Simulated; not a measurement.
# Ca2CuO3: magnetic states

The task, for Ca2CuO3: compare magnetic states.

Method: DFT PBE+U, scalar-relativistic, plane waves, PAW.

## Step 1: Starting point

The structure is orthorhombic, space group Immm (No. 71). The conventional cell has a = 3.262 Å, b = 3.758 Å, c = 12.288 Å, α = 90.00°, β = 90.00°, γ = 90.00°. Around Ca (site symmetry mm2) lie 7 O at 2.33 to 2.49 Å. Around Cu (site symmetry mmm) lie 4 O at 1.88 to 1.97 Å. O (site symmetry mm2) is surrounded by 1 Cu at 1.97 Å and 5 Ca at 2.33 to 2.49 Å. O (site symmetry mmm) has 2 Cu at 1.88 Å and 4 Ca at 2.46 Å as nearest neighbours.

Structure file:

```cif
data_structure
_symmetry_space_group_name_H-M 'Immm'
_symmetry_Int_Tables_number 71
_cell_length_a 3.2620
_cell_length_b 3.7580
_cell_length_c 12.2880
_cell_angle_alpha 90.000
_cell_angle_beta 90.000
_cell_angle_gamma 90.000
_cell_volume 150.63
loop_
_atom_site_label
_atom_site_type_symbol
_atom_site_symmetry_multiplicity
_atom_site_Wyckoff_symbol
_atom_site_fract_x
_atom_site_fract_y
_atom_site_fract_z
_atom_site_occupancy
Ca1 Ca 4 j 0.00000 0.50000 0.35000 1
Cu1 Cu 2 d 0.00000 0.50000 0.00000 1
O1 O 4 j 0.00000 0.50000 0.16000 1
O2 O 2 a 0.00000 0.00000 0.00000 1
```

The structure rests on an entry of the Crystallography Open Database; cell or positions may have been set otherwise for this series.

## Step 2: Single point: Ca2CuO3, moments +−

Contents of input.yaml:

```yaml
crystal:
  lattice:
    - [3.262, 0.0, 0.0]
    - [0.0, 7.516, 0.0]
    - [1.631, 1.879, 6.144]
  atoms:
    - { symbol: Ca, position: [0.65, 0.075, 0.7] }
    - { symbol: Ca, position: [0.65, 0.575, 0.7] }
    - { symbol: Ca, position: [0.35, 0.425, 0.3] }
    - { symbol: Ca, position: [0.35, 0.925, 0.3] }
    - { symbol: Cu, position: [0.0, 0.25, 0.0], spin: 1.0 }
    - { symbol: Cu, position: [0.0, 0.75, 0.0], spin: -1.0 }
    - { symbol: O, position: [0.84, 0.17, 0.32] }
    - { symbol: O, position: [0.84, 0.67, 0.32] }
    - { symbol: O, position: [0.16, 0.33, 0.68] }
    - { symbol: O, position: [0.16, 0.83, 0.68] }
    - { symbol: O, position: [0.0, 0.0, 0.0] }
    - { symbol: O, position: [0.0, 0.5, 0.0] }
magnetization:
  spin_polarized: true
scf:
  occupations: { method: gaussian, width: 0.02 }
output:
  forces: true
  stress: true
  eigenvalues: true
  populations: true
  write_density: true
  write_potential: true
  elf: true
  volumetric_format: npy
hamiltonian:
  hubbard: { sites: [{ species: Cu, l: d, u_eff: 6.0 }] }
  xc: pbe
kpoints:
  mp_grid: { grid: [8, 4, 4] }
```

The run is started by

```
$ dft run input.yaml --threads 4 --pin off --max-ram 8192MiB --backend cpu --events-out ev --progress --plain --runs-dir out
```

Log, shortened:

```text
Warning: crystal.symmetry: narrowed to the stabiliser of the k-point mesh — unitary ops 4 → 2, anti-unitary 4 → 2; excluded 4 operations that carry a point of the 8×4×4 mesh (shift [0, 0, 0]) off the mesh (the run samples exactly the mesh kpoints.mp_grid names, as under [...]
Warning: RAYON_NUM_THREADS=4 ignored (pool sized by the plan → 4); use --threads N
Ca: projections on atomic orbitals take those of the free atom [Ne] 3s2 3p6 4s2, of charge +0.00 (hamiltonian.pseudopotentials.projection_atoms); the dataset's partial waves leave at most 2.9e-7 of an orbital's norm unspanned inside its sphere
Cu: projections on atomic orbitals take those of the free atom [Ne] 3s2 3p6 3d10 4s1, of charge +0.00 (hamiltonian.pseudopotentials.projection_atoms); the dataset's partial waves leave at most 2.0e-6 of an orbital's norm unspanned inside its sphere
O: projections on atomic orbitals take those of the free atom [He] 2s2 2p4, of charge +0.00 (hamiltonian.pseudopotentials.projection_atoms); the dataset's partial waves leave at most 1.9e-8 of an orbital's norm unspanned inside its sphere
[...]
Pseudopotentials: kind: paw
Pseudopotential: Ca, paw, valence charge 10, recommended cutoff 420 eV (normal), Ca.paw
Pseudopotential: Cu, paw, valence charge 19, recommended cutoff 420 eV (normal), Cu.paw
Pseudopotential: O, paw, valence charge 6, recommended cutoff 420 eV (normal), O.paw
Functional definition: PBE
[...]
Crystal: 12 atoms, lattice volume = 150.634 Å³
[...]
SCF converged after 22 iterations
Magnetization: 0.0000 μB (57.0000 up, 57.0000 down)
Absolute magnetization: 1.5836 μB (∫|ρ↑−ρ↓|, with the PAW one-centre terms)
Spin contamination: 0.6810 ħ² per cell (⟨S²⟩ above its minimum at these occupations)
[...]
Free energy (F): -23931.220790 eV
[...]
E sigma→0 (E₀):  -23931.220790 eV
Fermi energy:    10.048743 eV
[...]
--- Forces (eV/Å), atoms counted from 1 ---
  atom   1  Ca    -0.00000535    -0.00112024     0.04244138
  atom   2  Ca    -0.00000535    -0.00112024     0.04244138
  atom   3  Ca     0.00000535     0.00112024    -0.04244138
  atom   4  Ca     0.00000535     0.00112024    -0.04244138
  atom   5  Cu     0.00000000     0.00000000     0.00000000
  atom   6  Cu     0.00000000     0.00000000     0.00000000
  atom   7  O     -0.00001403    -0.00199118     0.41990032
  atom   8  O     -0.00001403    -0.00199118     0.41990032
[...]
--- Stress (GPa, compression-positive) ---
        1.336812       0.000059       0.000243
        0.000059       5.679279       0.000806
        0.000243       0.000805       2.926338
  P = ⅓ Tr σ = 3.3141 GPa (33.141 kbar)
--- Band table (eV; the first three rows and the last of 136) ---
[...]
Occupation matrices written to <dir>
--- Löwdin populations: 12 sites ---
  site symbol       q [e]    m [muB]
     0     Ca      8.3447     0.0018
     1     Ca      8.3447    -0.0018
     2     Ca      8.3447     0.0018
     3     Ca      8.3447    -0.0018
     4     Cu     18.0536     0.4134
     5     Cu     18.0536    -0.4134
     6      O      7.2013     0.1031
     7      O      7.2013    -0.1031
     8      O      7.2013     0.1031
     9      O      7.2013    -0.1031
    10      O      7.1304     0.0000
    11      O      7.1304     0.0000
  spilling = 0.012705 (of n_electrons = 114.000000)
```

It took 46 s on 4 threads of Arm Neoverse V2, shared host; peak memory 1.5 GiB.

Site by site:

```
atom  moment in the atom's sphere (μB)  Löwdin electrons
 Ca1                              0.00              8.34
 Ca2                              0.00              8.34
 Ca3                              0.00              8.34
 Ca4                              0.00              8.34
 Cu5                              0.47             18.05
 Cu6                             -0.47             18.05
  O7                              0.08              7.20
  O8                             -0.08              7.20
  O9                              0.08              7.20
 O10                             -0.08              7.20
 O11                              0.00              7.13
 O12                              0.00              7.13
```

The Löwdin counts miss 1.45 of the 114 electrons, which the atomic orbitals do not span, so they are no charges.

Density in a lattice plane of the grid's cell (edges 7.52 and 6.63 Å, at 0.000 of the third edge), which holds Cu and O.

Ten even steps from '0' (0.06 e/Å³) to '9' (63.53 e/Å³):
```
000001320000000001320000
000000000000000000000000
000000000000000000000000
000000000000000000000000
000000000000000000000000
000000000000000000000000
000000000000000000000000
000000000000000000000000
000000000000000000000000
000000000000000000000000
000000000000000000000000
000000000000000000000000
000000000000000000000000
000000000000000000000000
000000000000000000000000
000000000000000000000000
000002310000000002310000
100004940000100004940000
```
Columns run along the first of these edges and rows up along the second, over one cell in 24 and 18 even steps from the bottom left corner. Atoms in the plane (fractional): Cu at (0.25, 0.00), Cu at (0.75, 0.00), O at (0.00, 0.00), O at (0.50, 0.00).

ELF in the same plane.

Values, 10 rows by 12 columns:
```
0.83 0.74 0.13 0.21 0.18 0.29 0.83 0.74 0.13 0.21 0.18 0.29
0.09 0.11 0.11 0.55 0.60 0.18 0.09 0.11 0.11 0.55 0.60 0.18
0.05 0.10 0.10 0.79 0.81 0.73 0.05 0.10 0.10 0.79 0.81 0.73
0.06 0.11 0.05 0.46 0.77 0.69 0.06 0.11 0.05 0.46 0.77 0.69
0.04 0.07 0.07 0.04 0.07 0.07 0.04 0.07 0.07 0.04 0.07 0.07
0.06 0.69 0.77 0.46 0.05 0.11 0.06 0.69 0.77 0.46 0.05 0.11
0.05 0.73 0.81 0.79 0.10 0.10 0.05 0.73 0.81 0.79 0.10 0.10
0.09 0.18 0.60 0.55 0.11 0.11 0.09 0.18 0.60 0.55 0.11 0.11
0.83 0.29 0.18 0.21 0.13 0.74 0.83 0.29 0.18 0.21 0.13 0.74
0.21 0.74 0.22 0.92 0.22 0.74 0.21 0.74 0.22 0.92 0.22 0.74
```
Columns run along the first of these edges and rows up along the second, over one cell in 12 and 10 even steps from the bottom left corner. Atoms in the plane (fractional): Cu at (0.25, 0.00), Cu at (0.75, 0.00), O at (0.00, 0.00), O at (0.50, 0.00).

Both are smooth fields of the valence electrons: close to the nuclei they are not physical.

Spin density (up less down) in a lattice plane of the grid's cell (edges 7.52 and 6.63 Å, at 0.000 of the third edge), which holds Cu and O.

Ten even steps from ' ' (-2.10 e/Å³) to '@' (2.10 e/Å³):
```
==++++==++++****++++==++++====++====----====++==
==++++======++++++====++++====++++++======++++==
==++++========++========++====++++++++==++++++++
++++++====++++++++++++========++++============++
++++++====++++++++++++========++++============++
++++++========++++++==========++++++++======++++
++++++======++++++++++++======++++++============
==++++++++++++++++++++++++======================
++++++++++++++++++++++++++======================
++++++++++++++++++++++++========================
==++++++++++++======++++++============++++++====
======++++++========++++++++++======++++++++====
====++++++++++++====++++++++============++++====
====++++++++++++====++++++++============++++====
++========++========++++==++++++++==++++++++====
++++====++++++======++++====++++======++++++====
++++==++++****++++==++++====++====----====++====
++++==++++##@@##++++==++++==++====::  ::====++==
```
Columns run along the first of these edges and rows up along the second, over one cell in 24 and 18 even steps from the bottom left corner. Atoms in the plane (fractional): Cu at (0.25, 0.00), Cu at (0.75, 0.00), O at (0.00, 0.00), O at (0.50, 0.00).

The highest ELF values outside the cores: 0.85 in the shell around O, 0.6 Å from O; 0.85 beside O, off the lines to its neighbours, 0.6 Å from O.

## Step 3: Single point: total moment held at 2 μB

Edit input.yaml of step 2 so:

```diff
@@ -11,3 +11,3 @@
     - { symbol: Cu, position: [0.0, 0.25, 0.0], spin: 1.0 }
-    - { symbol: Cu, position: [0.0, 0.75, 0.0], spin: -1.0 }
+    - { symbol: Cu, position: [0.0, 0.75, 0.0], spin: 1.0 }
     - { symbol: O, position: [0.84, 0.17, 0.32] }
@@ -20,2 +20,4 @@
   spin_polarized: true
+  initial_magnetization: 2
+  spin_locking: { lock_magnetization: hard }
 scf:
@@ -27,6 +29,2 @@
   populations: true
-  write_density: true
-  write_potential: true
-  elf: true
-  volumetric_format: npy
 hamiltonian:
```

The run is started by

```
$ dft run input.yaml --threads 4 --pin off --max-ram 8192MiB --backend cpu --events-out ev --progress --plain --runs-dir out
```

Log, shortened:

```text
Warning: crystal.symmetry: narrowed to the stabiliser of the k-point mesh — unitary ops 8 → 4; excluded 4 operations that carry a point of the 8×4×4 mesh (shift [0, 0, 0]) off the mesh (the run samples exactly the mesh kpoints.mp_grid names, as under crystal.symmetry.detect: false, and [...]
Warning: output.stress: scf.convergence.dr2_threshold = 1e-7 eV (the SCF's general default) is looser than the 1.2e-9 eV advised for a printed stress (1e-10 eV for each atom of the cell: 12). What an SCF threshold leaves in a stress goes as its square root, and in the free energy as the [...]
Warning: RAYON_NUM_THREADS=4 ignored (pool sized by the plan → 4); use --threads N
Ca: projections on atomic orbitals take those of the free atom [Ne] 3s2 3p6 4s2, of charge +0.00 (hamiltonian.pseudopotentials.projection_atoms); the dataset's partial waves leave at most 2.9e-7 of an orbital's norm unspanned inside its sphere
Cu: projections on atomic orbitals take those of the free atom [Ne] 3s2 3p6 3d10 4s1, of charge +0.00 (hamiltonian.pseudopotentials.projection_atoms); the dataset's partial waves leave at most 2.0e-6 of an orbital's norm unspanned inside its sphere
[...]
--- Forces (eV/Å), atoms counted from 1 ---
  atom   1  Ca    -0.00000864     0.00000228    -0.05099151
  atom   2  Ca    -0.00000864     0.00000228    -0.05099151
  atom   3  Ca     0.00000864    -0.00000228     0.05099151
  atom   4  Ca     0.00000864    -0.00000228     0.05099151
  atom   5  Cu     0.00000000     0.00000000     0.00000000
  atom   6  Cu     0.00000000     0.00000000     0.00000000
  atom   7  O     -0.00002594    -0.00000210     0.55706589
  atom   8  O     -0.00002594    -0.00000210     0.55706589
[...]
--- Stress (GPa, compression-positive) ---
        1.440606       0.000067       0.000257
        0.000067       5.506560       0.000148
        0.000257       0.000148       4.649935
  P = ⅓ Tr σ = 3.8657 GPa (38.657 kbar)
--- Band table (eV; the first three rows and the last of 136) ---
[...]
Occupation matrices written to <dir>
--- Löwdin populations: 12 sites ---
  site symbol       q [e]    m [muB]
     0     Ca      8.3471    -0.0004
     1     Ca      8.3471    -0.0004
     2     Ca      8.3471    -0.0004
     3     Ca      8.3471    -0.0004
     4     Cu     17.9923     0.5384
     5     Cu     17.9923     0.5384
     6      O      7.2123     0.1385
     7      O      7.2123     0.1385
     8      O      7.2123     0.1385
     9      O      7.2123     0.1385
    10      O      7.1530     0.1805
    11      O      7.1530     0.1805
  spilling = 0.012914 (of n_electrons = 114.000000)
```

Wall time 56 s (4 threads of Arm Neoverse V2, shared host); peak memory 1.5 GiB.

Per atom:

```
atom  moment in the atom's sphere (μB)  Löwdin electrons
 Ca1                              0.00              8.35
 Ca2                              0.00              8.35
 Ca3                              0.00              8.35
 Ca4                              0.00              8.35
 Cu5                              0.60             17.99
 Cu6                              0.60             17.99
  O7                              0.11              7.21
  O8                              0.11              7.21
  O9                              0.11              7.21
 O10                              0.11              7.21
 O11                              0.13              7.15
 O12                              0.13              7.15
```

The Löwdin counts miss 1.47 of the 114 electrons, which the atomic orbitals do not span, so they are no charges.

## Step 4: Summary of results

```
step  volume (Å³/atom)  pressure (GPa)  energy above the lowest (meV/atom)  gap on the mesh (eV)  moment (μB/cell)  largest site moment (μB)  time
   2             12.55             3.3                                 0.0                  1.37              0.00                      0.47  46 s
   3             12.55             3.9                                34.0                  0.00              2.00                      0.60  56 s
```

**Reading.** Among the states tried with PBE+U (U: Cu 6 eV), step 2 (moments +−) is lowest, 34.0 meV/atom under the next distinct state, step 3; cells and meshes that differ add noise of their own. Other magnetic orders or occupations could lie lower; they were not searched in full.
